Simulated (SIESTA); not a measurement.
CdPbS2 under changes of volume

One of the cells (23.851 Å³/atom); the others are scaled copies at fixed shape and fractional positions:

```
Pb Cd S
1.0
     2.03929    1.17738    6.62259
    -2.03929    1.17738    6.62259
     0.00000   -2.35477    6.62259
Pb Cd S
1 1 2
Direct
  0.50000 0.50000 0.50000
  0.00000 0.00000 0.00000
  0.25872 0.25872 0.25872
  0.74128 0.74128 0.74128
```

The cell comes from a database or a generator and needn't be the stable form of this composition.

```yaml
Program: SIESTA 5.4.2
Functional: PBEsol
Potentials_or_basis: PseudoDojo 0.4 standard (PBEsol files)
Basis: DZP (energy shift 0.003 Ry; two zetas on semicore shells)
Grid_cutoff: 800 Ry
Energy_shift: 0.003 Ry
k_mesh: 8 × 8 × 8
Occupations: fermi-dirac, width 0.05 eV
Spin: no spin polarisation
```

| volume (Å³/atom) | energy over the lowest point (meV/atom) | pressure (GPa) | gap on the mesh (eV) | largest force (eV/Å) |
| --- | --- | --- | --- | --- |
| 22.420 | 0.69 | 1.0 | 0.78 | 0.145 |
| 22.897 | 0.00 | -0.5 | 0.82 | 0.139 |
| 23.374 | 3.55 | -1.9 | 0.86 | 0.133 |
| 23.851 | 11.03 | -3.1 | 0.89 | 0.126 |
| 24.329 | 21.91 | -4.2 | 0.92 | 0.118 |
| 24.806 | ? | ? | ? | ? |
| 25.283 | 52.48 | -6.0 | 0.97 | 0.103 |

Problem. What does the run at 24.806 Å³/atom give?

Solution. Energy over the lowest point 35.85 meV/atom; pressure -5.2 GPa; gap on the mesh 0.94 eV; largest force 0.111 eV/Å.

Worked out: A Birch-Murnaghan fit of order 3 (a polynomial in V^(-2/3)) to the other rows has its minimum at 22.73 Å³/atom with B0 = V·E''(V) = 72 GPa and B' = 4.5 at fixed shape and positions, which overstates the stiffness. It gives 35.84 meV/atom at 24.806 Å³/atom, against the run's 35.85, and -dE/dV = -5.2 GPa, against -5.2. A straight line through the other rows of the gap, of slope 1.58 eV per unit of ln V, gives 0.95 eV, against the run's 0.94.

Energies are extrapolated to zero smearing.

Caveats: spin-orbit coupling is left out, which as a rule narrows the gap of such compounds by several tenths of an eV; the basis of atomic orbitals isn't converged, which shifts pressures, moduli and gaps.

A mesh can miss the band edges.

Time and hardware: 7 timed runs behind this (PBEsol single point; inputs of 4 atoms) took 3.1 to 3.7 min of wall time each (median 3.5 min), on one thread of Intel Xeon 6975P-C (Granite Rapids). Launch command of the longest: `siesta < CdPbS2.fdf > CdPbS2.out 2>&1`. The hosts were shared, so the times are rough.
